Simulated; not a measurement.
# Co3Sn2: energy against volume, part 2 of 3

The task, for Co3Sn2: follow energy and moments against volume.

DFT PBEsol, scalar-relativistic, plane waves, PAW.

## 4. V/V0 = 0.86, start: ferrimagnetic in the cell, signs ++-

File input.yaml:

```yaml
crystal:
  lattice:
    - [4.01593268, 0.0, 0.0]
    - [-2.00796634, 3.4778997208, 0.0]
    - [0.0, 0.0, 4.8184187574]
  atoms:
    - { symbol: Co, position: [0.0, 0.0, 0.746357], spin: 3.0 }
    - { symbol: Co, position: [0.0, 0.0, 0.253643], spin: 3.0 }
    - { symbol: Co, position: [0.6666666667, 0.3333333333, 0.0], spin: -3.0 }
    - { symbol: Sn, position: [0.6666666667, 0.3333333333, 0.5] }
    - { symbol: Sn, position: [0.3333333333, 0.6666666667, 0.0] }
basis:
  ecutwfc: 420
kpoints:
  mp_grid: { grid: [12, 12, 8] }
hamiltonian:
  xc: pbesol
scf:
  occupations: { method: gaussian, width: 0.1 }
  lower_state_search: "off"
output:
  forces: true
  stress: true
  eigenvalues: true
  populations: true
magnetization:
  spin_polarized: true
```

Started as:

```console
$ dft run input.yaml --threads 1 --pin off --max-ram 2560MiB --backend cpu --events-out ev --progress --plain --runs-dir out
```

Output:

```text
Warning: RAYON_NUM_THREADS=1 ignored (pool sized by the plan → 1); use --threads N
Engine: dft, x86_64-unknown-linux-gnu
Pseudopotentials: kind: paw
Pseudopotential: Co, paw, valence charge 17, recommended cutoff 420 eV (normal), Co.paw
Pseudopotential: Sn, paw, valence charge 14, recommended cutoff 420 eV (normal), Sn.paw
Functional definition: PBEsol
  exchange = pbesol_x
  correlation = pbesol_c
Crystal: 5 atoms, lattice volume = 67.299 Å³
Basis set: ecut = 420 eV, 1325 PW (Γ), exchange–correlation on 54×54×72 points (8 copies of the dense FFT grid, shifted against one another)
Bands: 53, of which v1, the nominal top of the filled ones, is band 40 counted from 1 (39 counted from 0)
Symmetry: 12 space group operations
Space group: P-6m2 (ITA 187), of the structure as read, at distance tolerance 4.1e-5 Å
Magnetic group: BNS 187.209 (UNI 1439), of the structure as read, at distance tolerance 4.1e-5 Å
k-points: 95 of 1152 (time reversal used)
Non-local potential: Co, projectors of the file, l = 0: 3, l = 1: 2, l = 2: 3, l = 3: 1
Non-local potential: Sn, projectors of the file, l = 0: 2, l = 1: 2, l = 2: 2, l = 3: 2
PAW form: soft (Blöchl's): semilocal exchange-correlation on the pseudo side does not see the compensation charge
PAW frozen core: Co, regenerated for the run's functional, and the local potential with it (the file was generated under x = pbe(κ = 0.804, μ = 0.2195149727645171), c = pbe(β = 0.06672455060314922))
PAW frozen core: Sn, regenerated for the run's functional, and the local potential with it (the file was generated under x = pbe(κ = 0.804, μ = 0.2195149727645171), c = pbe(β = 0.06672455060314922))
PAW one-centre angular grid: Co, 590 points (default); XC on 64 Gauss nodes
PAW one-centre angular grid: Sn, 590 points (default); XC on 64 Gauss nodes
Initial density: superposition of atomic densities (chi_scale 0.1, normalization cell)
Starting moments: Σ|m| = 9 μB on 3 of 5 sites
Initial wavefunctions: pseudopotential atomic-orbital guess
Functional: x = pbesol(κ = 0.804, μ = 0.12345679012345678), c = pbesol(β = 0.046)
SCF iter   1: F=—  HF=-27178.030190 eV  |F-HF|=—  |Δ(HF+E_count)|=         —  Δρ=1.93e-1 (↑1.93e-1 ↓1.25e-1)  dr2=1.37e1  dr2_m=1.39e1  M=2.293 μB ∫|m|=4.202 μB  β_m=0.30  ethr=3.10e-3  ⟨swp⟩=6.0  Hψ=38193  notcnv=0  defer=185
preconditioner: auto → Kerker (q_TF=auto, 2.802 Å⁻¹)  [metal: Δε(μ)=0.003 eV  Ē_g=16.073 eV  σ=0.100 eV  W_gap=0.02  n_scr=22 (ndim 8)  ℏωp=33.6 eV  f_vac=0.000  D(μ)=4.03/eV (n_scr^D=40)]
spin=Collinear: Kerker preconditioning applied to the charge; magnetization (m = ρ↑ − ρ↓) channel mixes plain (no charge-response kernel on spin).
SCF iter   2: F=—  HF=-27177.047282 eV  |F-HF|=—  |Δ(HF+E_count)|=   9.83e-1  Δρ=1.83e-1 (↑1.01e-1 ↓1.83e-1)  dr2=6.44e0  dr2_m=1.17e1  M=1.307 μB ∫|m|=4.526 μB  β_m=0.30  ethr=3.10e-3  ⟨swp⟩=2.9  Hψ=20968  notcnv=0  defer=1229
Mixer restart at iter 2: flushing history
spin-set hold released at iteration 2 (the charge has settled, or the pull on large starting moments outlasts its swing): the magnetisation degrees of freedom join the quasi-Newton model from the next iteration; the mixer history was flushed
SCF iter   3: F=—  HF=-27177.743071 eV  |F-HF|=—  |Δ(HF+E_count)|=   6.96e-1  Δρ=1.77e-1 (↑1.77e-1 ↓5.21e-2)  dr2=1.16e1  dr2_m=7.79e0  M=2.728 μB ∫|m|=4.353 μB  β_m=0.42  ethr=3.10e-3  ⟨swp⟩=2.4  Hψ=20506  notcnv=0  defer=1167
SCF iter   4: F=—  HF=-27179.688738 eV  |F-HF|=—  |Δ(HF+E_count)|=    1.95e0  Δρ=2.61e-1 (↑1.19e-1 ↓2.61e-1)  dr2=5.79e1  dr2_m=9.25e0  M=-0.236 μB ∫|m|=3.157 μB  β_m=0.07  ethr=3.10e-3  ⟨swp⟩=3.0  Hψ=21090  notcnv=0  defer=1230  recentre
SCF iter   5: F=—  HF=-27177.546529 eV  |F-HF|=—  |Δ(HF+E_count)|=    2.14e0  Δρ=1.00e-1 (↑1.00e-1 ↓7.34e-2)  dr2=1.95e0  dr2_m=4.47e0  M=1.998 μB ∫|m|=3.878 μB  β_m=0.18  ethr=3.10e-3  ⟨swp⟩=2.6  Hψ=15920  notcnv=0  defer=1234
SCF iter   6: F=—  HF=-27177.915471 eV  |F-HF|=—  |Δ(HF+E_count)|=   3.69e-1  Δρ=2.97e-2 (↑2.86e-2 ↓2.97e-2)  dr2=2.34e-1  dr2_m=4.50e-1  M=1.650 μB ∫|m|=2.421 μB  β_m=0.37  ethr=2.47e-3  ⟨swp⟩=2.2  Hψ=13047  notcnv=0  defer=1235
SCF iter   7: F=—  HF=-27177.940456 eV  |F-HF|=—  |Δ(HF+E_count)|=   2.50e-2  Δρ=1.14e-2 (↑1.14e-2 ↓1.01e-2)  dr2=6.98e-2  dr2_m=5.09e-2  M=1.606 μB ∫|m|=1.904 μB  β_m=0.68  ethr=2.97e-4  ⟨swp⟩=2.1  Hψ=15858  notcnv=0  defer=1224
SCF iter   8: F=—  HF=-27177.963473 eV  |F-HF|=—  |Δ(HF+E_count)|=   2.30e-2  Δρ=9.67e-3 (↑5.05e-3 ↓9.67e-3)  dr2=8.90e-2  dr2_m=1.26e-2  M=1.611 μB ∫|m|=1.855 μB  β_m=0.70  ethr=8.84e-5  ⟨swp⟩=2.5  Hψ=16762  notcnv=0  defer=1213
SCF iter   9: F=—  HF=-27177.961102 eV  |F-HF|=—  |Δ(HF+E_count)|=   2.37e-3  Δρ=6.82e-3 (↑6.48e-3 ↓6.82e-3)  dr2=3.60e-2  dr2_m=1.29e-2  M=1.679 μB ∫|m|=1.927 μB  β_m=0.78  ethr=8.84e-5  ⟨swp⟩=2.0  Hψ=13402  notcnv=0  defer=1196
SCF iter  10: F=—  HF=-27177.962036 eV  |F-HF|=—  |Δ(HF+E_count)|=   9.34e-4  Δρ=5.00e-3 (↑4.84e-3 ↓5.00e-3)  dr2=2.91e-2  dr2_m=5.71e-3  M=1.706 μB ∫|m|=1.963 μB  β_m=0.89  ethr=4.56e-5  ⟨swp⟩=2.0  Hψ=10209  notcnv=0  defer=1190
SCF iter  11: F=—  HF=-27177.961118 eV  |F-HF|=—  |Δ(HF+E_count)|=   9.17e-4  Δρ=3.59e-3 (↑1.78e-3 ↓3.59e-3)  dr2=6.65e-3  dr2_m=3.19e-3  M=1.713 μB ∫|m|=1.981 μB  β_m=0.95  ethr=3.69e-5  ⟨swp⟩=1.5  Hψ=9379  notcnv=0  defer=1189
SCF iter  12: F=—  HF=-27177.961882 eV  |F-HF|=—  |Δ(HF+E_count)|=   7.64e-4  Δρ=4.11e-3 (↑4.69e-4 ↓4.11e-3)  dr2=1.11e-2  dr2_m=2.27e-3  M=1.746 μB ∫|m|=2.022 μB  β_m=0.97  ethr=8.42e-6  ⟨swp⟩=1.4  Hψ=9467  notcnv=0  defer=1189
SCF iter  13: F=—  HF=-27177.961766 eV  |F-HF|=—  |Δ(HF+E_count)|=   1.16e-4  Δρ=2.50e-3 (↑2.37e-4 ↓2.50e-3)  dr2=3.35e-3  dr2_m=1.03e-3  M=1.775 μB ∫|m|=2.059 μB  β_m=0.88  ethr=8.42e-6  ⟨swp⟩=1.0  Hψ=8971  notcnv=0  defer=1189
SCF iter  14: F=—  HF=-27177.961826 eV  |F-HF|=—  |Δ(HF+E_count)|=   5.98e-5  Δρ=6.16e-4 (↑2.78e-4 ↓6.16e-4)  dr2=4.79e-4  dr2_m=4.48e-5  M=1.795 μB ∫|m|=2.084 μB  β_m=0.88  ethr=4.24e-6  ⟨swp⟩=1.3  Hψ=9447  notcnv=0  defer=1189
SCF iter  15: F=—  HF=-27177.961801 eV  |F-HF|=—  |Δ(HF+E_count)|=   2.51e-5  Δρ=2.77e-4 (↑2.27e-4 ↓2.77e-4)  dr2=8.53e-5  dr2_m=6.50e-6  M=1.791 μB ∫|m|=2.080 μB  β_m=0.87  ethr=6.06e-7  ⟨swp⟩=1.9  Hψ=10845  notcnv=0  defer=1184
SCF iter  16: F=—  HF=-27177.961786 eV  |F-HF|=—  |Δ(HF+E_count)|=   1.50e-5  Δρ=1.89e-4 (↑1.47e-4 ↓1.89e-4)  dr2=5.63e-5  dr2_m=7.66e-7  M=1.792 μB ∫|m|=2.081 μB  β_m=0.83  ethr=1.08e-7  ⟨swp⟩=2.0  Hψ=11828  notcnv=0  defer=1184
SCF iter  17: F=—  HF=-27177.961783 eV  |F-HF|=—  |Δ(HF+E_count)|=   2.86e-6  Δρ=7.99e-5 (↑5.86e-5 ↓7.99e-5)  dr2=1.00e-5  dr2_m=1.44e-7  M=1.793 μB ∫|m|=2.081 μB  β_m=0.92  ethr=7.13e-8  ⟨swp⟩=1.0  Hψ=8913  notcnv=0  defer=1184
SCF iter  18: F=—  HF=-27177.961782 eV  |F-HF|=—  |Δ(HF+E_count)|=   5.71e-7  Δρ=1.71e-5 (↑9.01e-6 ↓1.71e-5)  dr2=3.60e-7  dr2_m=1.21e-8  M=1.793 μB ∫|m|=2.082 μB  β_m=0.96  ethr=1.27e-8  ⟨swp⟩=1.3  Hψ=9059  notcnv=0  defer=1184
SCF iter  19: F=—  HF=-27177.961782 eV  |F-HF|=—  |Δ(HF+E_count)|=   4.04e-8  Δρ=2.50e-5 (↑1.47e-5 ↓2.50e-5)  dr2=8.57e-7  dr2_m=2.07e-8  M=1.793 μB ∫|m|=2.082 μB  β_m=0.96  ethr=4.56e-10  ⟨swp⟩=2.0  Hψ=11324  notcnv=0  defer=1184
SCF iter  20: F=—  HF=-27177.961782 eV  |F-HF|=—  |Δ(HF+E_count)|=   3.08e-8  Δρ=9.74e-6 (↑5.61e-6 ↓9.74e-6)  dr2=1.27e-7  dr2_m=2.90e-9  M=1.793 μB ∫|m|=2.082 μB  β_m=0.79  ethr=4.56e-10  ⟨swp⟩=2.0  Hψ=9942  notcnv=0  defer=1184
SCF iter  21: F=-27177.961782 eV  HF=-27177.961782 eV  |F-HF|=6.14e-9  |Δ(HF+E_count)|=   5.84e-9  Δρ=2.08e-6 (↑1.52e-6 ↓2.08e-6)  dr2=6.78e-9  dr2_m=2.35e-10  M=1.793 μB ∫|m|=2.082 μB  ethr=1.27e-10  ⟨swp⟩=10.2  Hψ=39632  notcnv=0
SCF 1 converged in 21 iterations: F = -27177.961782 eV  dr2 = 6.78e-9
SCF converged after 21 iterations
Magnetization: 1.7928 μB (40.3964 up, 38.6036 down)
Absolute magnetization: 2.0820 μB (∫|ρ↑−ρ↓|, with the PAW one-centre terms)
Spin contamination: 0.0440 ħ² per cell (⟨S²⟩ above its minimum at these occupations)
Per-site moments (μB) at R_I (Å): [(0.7970550242016681, 0.9793172315988534), (0.7970550242016678, 0.9793172315988534), (0.31448725134821726, 0.9564224232156165), (-0.01655080957114635, 0.99379886871375), (-0.012727212206759542, 0.9564224232156165)]
Free energy (F): -27177.961782 eV
Harris-Foulkes:  -27177.961782 eV  (|F-HF|=6.14e-9)
Internal energy: -27177.943265 eV  (E = F + TS)
E sigma→0 (E₀):  -27177.952523 eV
Entropy (-TS):   -0.018518 eV (-3.704 meV/atom)
Fermi energy:    18.161746 eV
--- Per-component energies (eV) ---
  E_band       = -697.920220
  E_kinetic    = 1762.202060
  E_local      = -11028.921307  (includes V_loc(G=0)·N_el)
  E_nonlocal   = 1324.714582
  E_hartree    = 5132.937845
  E_xc         = -1238.247853
  E_vxc        = -816.731333  (∫ρ·V_xc dr)
  E_paw        = -12597.908684  (= ΣΔE_a)
  E_vpaw       = -2205.057073  (= ΣTr[D̂ρ^β])
  E_aug_tail   = 0.000221  (compensation charges beyond the density's cutoff)
  E_ewald      = -10533.855065
  E_core_change = 1.134937  (= ΣΔE_core)
  E_smearing   = -0.018518  (= −TS)
  E_closure    = 0.000000  (closes the sum)
  Σ components = -27177.961782   (vs F -27177.961782, Δ=0.00e0)
--- Forces (eV/Å), atoms counted from 1 ---
  atom   1  Co     0.00000000    -0.00000000    -0.07481382
  atom   2  Co     0.00000000    -0.00000000     0.07481382
  atom   3  Co     0.00000000    -0.00000000     0.00000000
  atom   4  Sn     0.00000000     0.00000000     0.00000000
  atom   5  Sn     0.00000000    -0.00000000     0.00000000
  max |Σ_I F_I| component: 1.99e-16 eV/Å
--- Stress (GPa, compression-positive) ---
       21.294743       0.000000       0.000000
        0.000000      21.294743       0.000000
        0.000000       0.000000      21.716019
  P = ⅓ Tr σ = 21.4352 GPa (214.352 kbar)
--- Band table (eV; the first three rows and the last of 190) ---
  k-point 0 ↑: bands = ["-76.6394", "-76.6098", "-76.3080", "-40.4705", "-40.2251", "-39.9538", "-39.9538", "-39.9184", "-39.9184", "-39.8173", "-39.7869", "-39.7869", "-3.0627", "-3.0304", "-3.0304", "-2.9976", "-2.9976", "-2.8983", "-2.7831", "-2.7831", "-2.7708", "-2.7708", "6.0214", "11.6335", "12.6902", "13.8212", "13.8212", "14.8386", "15.2399", "15.2399", "15.5529", "15.5529", "16.3102", "16.3102", "17.2265", "17.2265", "17.6859", "17.6859", "17.8122", "19.0974", "20.7330", "20.7330", "22.1004", "22.4034", "22.4034", "24.0160", "24.3997", "25.3334", "25.3334", "27.0485", "27.0485", "27.8762", "29.9373"]
  k-point 1 ↑: bands = ["-76.6383", "-76.6109", "-76.3080", "-40.4614", "-40.2343", "-39.9526", "-39.9526", "-39.9198", "-39.9198", "-39.8176", "-39.7868", "-39.7868", "-3.0607", "-3.0308", "-3.0308", "-2.9974", "-2.9974", "-2.8933", "-2.7869", "-2.7869", "-2.7663", "-2.7663", "6.1259", "10.8697", "13.3316", "13.8538", "13.8538", "14.9375", "15.1777", "15.1777", "15.5930", "15.5930", "16.2672", "16.2672", "17.2458", "17.2458", "17.6504", "17.6504", "17.6782", "19.3319", "20.8846", "20.8846", "22.1709", "22.4454", "22.4454", "23.6719", "24.5673", "25.0897", "25.0897", "26.5814", "26.5814", "27.4789", "30.3293"]
  k-point 2 ↑: bands = ["-76.6352", "-76.6140", "-76.3080", "-40.4356", "-40.2604", "-39.9491", "-39.9491", "-39.9237", "-39.9237", "-39.8182", "-39.7865", "-39.7865", "-3.0561", "-3.0301", "-3.0301", "-2.9992", "-2.9992", "-2.8812", "-2.7891", "-2.7891", "-2.7619", "-2.7619", "6.4352", "9.7695", "13.9447", "13.9447", "14.0426", "15.0259", "15.0259", "15.2250", "15.6885", "15.6885", "16.1691", "16.1691", "17.2844", "17.2844", "17.3597", "17.5636", "17.5636", "19.9159", "21.2976", "21.2976", "22.4310", "22.5595", "22.5595", "23.1318", "24.5555", "24.5555", "24.7440", "25.7003", "25.7003", "26.7455", "29.1399"]
  k-point 94 ↓: bands = ["-75.9314", "-75.6908", "-75.6857", "-39.4450", "-39.4435", "-39.4428", "-39.2927", "-39.2503", "-39.0999", "-39.0962", "-39.0959", "-39.0889", "-3.0305", "-3.0248", "-3.0239", "-3.0162", "-3.0070", "-2.8358", "-2.8243", "-2.8149", "-2.7766", "-2.7757", "9.9166", "10.4929", "12.1048", "13.0349", "13.2228", "13.7168", "15.1599", "16.0128", "16.3199", "16.3371", "16.6120", "16.6924", "17.0718", "17.1588", "17.3701", "17.9006", "17.9697", "18.1038", "18.4587", "18.4624", "19.2921", "25.4140", "26.5172", "27.4459", "27.5299", "27.8385", "28.0305", "28.6669", "28.6764", "28.9480", "29.0351"]
--- Löwdin populations: 5 sites ---
  site symbol       q [e]    m [muB]
     0     Co     16.6314     0.8032
     1     Co     16.6314     0.8032
     2     Co     16.7475     0.3169
     3     Sn     14.2267    -0.0483
     4     Sn     14.1764    -0.0419
  spilling = 0.007424 (of n_electrons = 79.000000)
```

Wall time 1.9 min (1 thread of Intel Xeon Platinum 8488C (Sapphire Rapids), shared host); peak memory 0.75 GiB.

Result: -5435.5905 eV/atom at zero smearing, pressure 21.44 GPa, largest force 0.075 eV/Å and no gap on the mesh. Site moments in spheres: Co +0.80 (×2), Co +0.31 μB; cell moment 1.79 μB. The log warns that the starting moments were lost.

## 5. V/V0 = 0.92, start: ferrimagnetic in the cell, signs ++-

Changes to input.yaml since step 4:

```diff
@@ -2,5 +2,5 @@
   lattice:
-    - [4.01593268, 0.0, 0.0]
-    - [-2.00796634, 3.4778997208, 0.0]
-    - [0.0, 0.0, 4.8184187574]
+    - [4.1072349734, 0.0, 0.0]
+    - [-2.0536174867, 3.5569698262, 0.0]
+    - [0.0, 0.0, 4.9279655845]
   atoms:
@@ -25,2 +25,6 @@
   populations: true
+  write_density: true
+  write_potential: true
+  elf: true
+  volumetric_format: npy
 magnetization:
```

Started as:

```console
$ dft run input.yaml --threads 1 --pin off --max-ram 2560MiB --backend cpu --events-out ev --progress --plain --runs-dir out
```

Output:

```text
Warning: RAYON_NUM_THREADS=1 ignored (pool sized by the plan → 1); use --threads N
[... 7 set-up lines as earlier in the session ...]
Crystal: 5 atoms, lattice volume = 71.994 Å³
Basis set: ecut = 420 eV, 1385 PW (Γ), exchange–correlation on 60×60×72 points (8 copies of the dense FFT grid, shifted against one another)
Bands: 53, of which v1, the nominal top of the filled ones, is band 40 counted from 1 (39 counted from 0)
[... 1 set-up line as earlier in the session ...]
Space group: P-6m2 (ITA 187), of the structure as read, at distance tolerance 4.2e-5 Å
Magnetic group: BNS 187.209 (UNI 1439), of the structure as read, at distance tolerance 4.2e-5 Å
k-points: 95 of 1152 (time reversal used)
[... 8 set-up lines as earlier in the session ...]
Starting moments: Σ|m| = 9 μB on 3 of 5 sites
[... 2 set-up lines as earlier in the session ...]
SCF iter   1: F=—  HF=-27178.543671 eV  |F-HF|=—  |Δ(HF+E_count)|=         —  Δρ=1.83e-1 (↑1.83e-1 ↓1.16e-1)  dr2=1.39e1  dr2_m=1.29e1  M=2.393 μB ∫|m|=4.383 μB  β_m=0.30  ethr=3.10e-3  ⟨swp⟩=6.0  Hψ=38004  notcnv=0  defer=178
preconditioner: auto → Kerker (q_TF=auto, 2.771 Å⁻¹)  [metal: Δε(μ)=0.006 eV  Ē_g=15.579 eV  σ=0.100 eV  W_gap=0.03  n_scr=22 (ndim 8)  ℏωp=32.5 eV  f_vac=0.000  D(μ)=4.69/eV (n_scr^D=52)]
spin=Collinear: Kerker preconditioning applied to the charge; magnetization (m = ρ↑ − ρ↓) channel mixes plain (no charge-response kernel on spin).
SCF iter   2: F=—  HF=-27177.637497 eV  |F-HF|=—  |Δ(HF+E_count)|=   9.06e-1  Δρ=1.76e-1 (↑8.93e-2 ↓1.76e-1)  dr2=7.99e0  dr2_m=1.06e1  M=1.226 μB ∫|m|=4.772 μB  β_m=0.30  ethr=3.10e-3  ⟨swp⟩=3.0  Hψ=20949  notcnv=0  defer=1232
Mixer restart at iter 2: flushing history
spin-set hold released at iteration 2 (the charge has settled, or the pull on large starting moments outlasts its swing): the magnetisation degrees of freedom join the quasi-Newton model from the next iteration; the mixer history was flushed
SCF iter   3: F=—  HF=-27178.504523 eV  |F-HF|=—  |Δ(HF+E_count)|=   8.67e-1  Δρ=1.83e-1 (↑1.83e-1 ↓3.73e-2)  dr2=1.67e1  dr2_m=7.45e0  M=3.048 μB ∫|m|=4.670 μB  β_m=0.35  ethr=3.10e-3  ⟨swp⟩=2.5  Hψ=20611  notcnv=0  defer=1169
SCF iter   4: F=—  HF=-27179.942914 eV  |F-HF|=—  |Δ(HF+E_count)|=    1.44e0  Δρ=2.53e-1 (↑1.24e-1 ↓2.53e-1)  dr2=5.99e1  dr2_m=9.78e0  M=-0.428 μB ∫|m|=3.578 μB  β_m=0.04  ethr=3.10e-3  ⟨swp⟩=3.0  Hψ=21198  notcnv=0  defer=1212  recentre
SCF iter   5: F=—  HF=-27177.940713 eV  |F-HF|=—  |Δ(HF+E_count)|=    2.00e0  Δρ=1.01e-1 (↑1.01e-1 ↓6.80e-2)  dr2=2.38e0  dr2_m=4.57e0  M=2.194 μB ∫|m|=4.276 μB  β_m=0.06  ethr=3.10e-3  ⟨swp⟩=2.4  Hψ=15781  notcnv=0  defer=1229
SCF iter   6: F=—  HF=-27178.187501 eV  |F-HF|=—  |Δ(HF+E_count)|=   2.47e-1  Δρ=7.77e-2 (↑4.32e-2 ↓7.77e-2)  dr2=1.54e0  dr2_m=2.15e0  M=1.602 μB ∫|m|=3.730 μB  β_m=0.14  ethr=3.01e-3  ⟨swp⟩=2.0  Hψ=12824  notcnv=0  defer=1215
SCF iter   7: F=—  HF=-27178.351251 eV  |F-HF|=—  |Δ(HF+E_count)|=   1.64e-1  Δρ=2.82e-2 (↑2.82e-2 ↓1.59e-2)  dr2=7.69e-1  dr2_m=1.39e-1  M=1.794 μB ∫|m|=2.356 μB  β_m=0.33  ethr=1.95e-3  ⟨swp⟩=2.7  Hψ=14820  notcnv=0  defer=1207
SCF iter   8: F=—  HF=-27178.330270 eV  |F-HF|=—  |Δ(HF+E_count)|=   2.10e-2  Δρ=1.21e-2 (↑8.70e-3 ↓1.21e-2)  dr2=5.55e-2  dr2_m=5.66e-2  M=1.677 μB ∫|m|=1.999 μB  β_m=0.67  ethr=9.73e-4  ⟨swp⟩=2.1  Hψ=12758  notcnv=0  defer=1148
SCF iter   9: F=—  HF=-27178.350211 eV  |F-HF|=—  |Δ(HF+E_count)|=   1.99e-2  Δρ=1.03e-2 (↑8.37e-3 ↓1.03e-2)  dr2=5.87e-2  dr2_m=3.96e-2  M=1.772 μB ∫|m|=2.049 μB  β_m=0.83  ethr=7.02e-5  ⟨swp⟩=2.0  Hψ=16494  notcnv=0  defer=1148
[... 8 lines left out ...]
SCF iter  18: F=—  HF=-27178.361234 eV  |F-HF|=—  |Δ(HF+E_count)|=   7.36e-6  Δρ=1.36e-4 (↑5.64e-5 ↓1.36e-4)  dr2=2.16e-5  dr2_m=1.21e-6  M=2.105 μB ∫|m|=2.463 μB  β_m=0.97  ethr=4.06e-8  ⟨swp⟩=1.8  Hψ=11390  notcnv=0  defer=1179
SCF iter  19: F=—  HF=-27178.361233 eV  |F-HF|=—  |Δ(HF+E_count)|=   9.90e-7  Δρ=1.86e-5 (↑1.82e-5 ↓1.86e-5)  dr2=5.24e-7  dr2_m=5.34e-8  M=2.105 μB ∫|m|=2.464 μB  β_m=0.98  ethr=2.73e-8  ⟨swp⟩=1.3  Hψ=9039  notcnv=0  defer=1179
SCF iter  20: F=—  HF=-27178.361233 eV  |F-HF|=—  |Δ(HF+E_count)|=   4.39e-8  Δρ=2.63e-5 (↑1.76e-5 ↓2.63e-5)  dr2=1.04e-6  dr2_m=2.19e-8  M=2.105 μB ∫|m|=2.464 μB  β_m=0.98  ethr=6.63e-10  ⟨swp⟩=2.4  Hψ=14297  notcnv=0  defer=1179
iter 21 met the thresholds in force, and the SCF goes on: an eigenvalue changes by 1.45 meV, over its tolerance of 0.50 meV (output.eigenvalues, Limitations)
SCF iter  21: F=-27178.361233 eV  HF=-27178.361233 eV  |F-HF|=8.81e-8  |Δ(HF+E_count)|=   6.18e-8  Δρ=7.00e-6 (↑6.40e-6 ↓7.00e-6)  dr2=9.42e-8  dr2_m=2.77e-9  M=2.105 μB ∫|m|=2.463 μB  β_m=0.99  ethr=1.27e-10  ⟨swp⟩=14.1  Hψ=71892  notcnv=0
iter 22 met the thresholds in force, and the SCF goes on: an eigenvalue changes by 1.42 meV, over its tolerance of 0.50 meV (output.eigenvalues, Limitations)
SCF iter  22: F=-27178.361233 eV  HF=-27178.361233 eV  |F-HF|=4.92e-8  |Δ(HF+E_count)|=   1.43e-9  Δρ=4.95e-6 (↑4.61e-6 ↓4.95e-6)  dr2=5.11e-8  dr2_m=4.88e-10  M=2.105 μB ∫|m|=2.464 μB  β_m=1.00  ethr=1.19e-10  ⟨swp⟩=6.3  Hψ=50653  notcnv=0
Mixer restart at iter 22: flushing history
SCF iter  23: F=-27178.361211 eV  HF=-27178.361234 eV  |F-HF|=2.25e-5  |Δ(HF+E_count)|=   9.54e-7  Δρ=1.24e-4 (↑7.31e-5 ↓1.24e-4)  dr2=2.45e-5  dr2_m=5.27e-7  M=2.105 μB ∫|m|=2.463 μB  β_m=1.00  ethr=6.47e-11  ⟨swp⟩=3.0  Hψ=17703  notcnv=0  κ⁻¹=1.0e0(r=1)
SCF iter  24: F=-27178.361232 eV  HF=-27178.361233 eV  |F-HF|=1.82e-7  |Δ(HF+E_count)|=   9.34e-7  Δρ=1.17e-5 (↑7.86e-6 ↓1.17e-5)  dr2=1.99e-7  dr2_m=2.86e-9  M=2.105 μB ∫|m|=2.464 μB  β_m=1.00  ethr=6.47e-11  ⟨swp⟩=2.9  Hψ=17620  notcnv=0  κ⁻¹=2.5e-3(r=2)
```

Run time: 2.3 min. Hardware: 1 thread of Intel Xeon Platinum 8488C (Sapphire Rapids), shared host.

Time ran out before the run ended; nothing from it is used below.

(Part 2 of 3 ends here.)
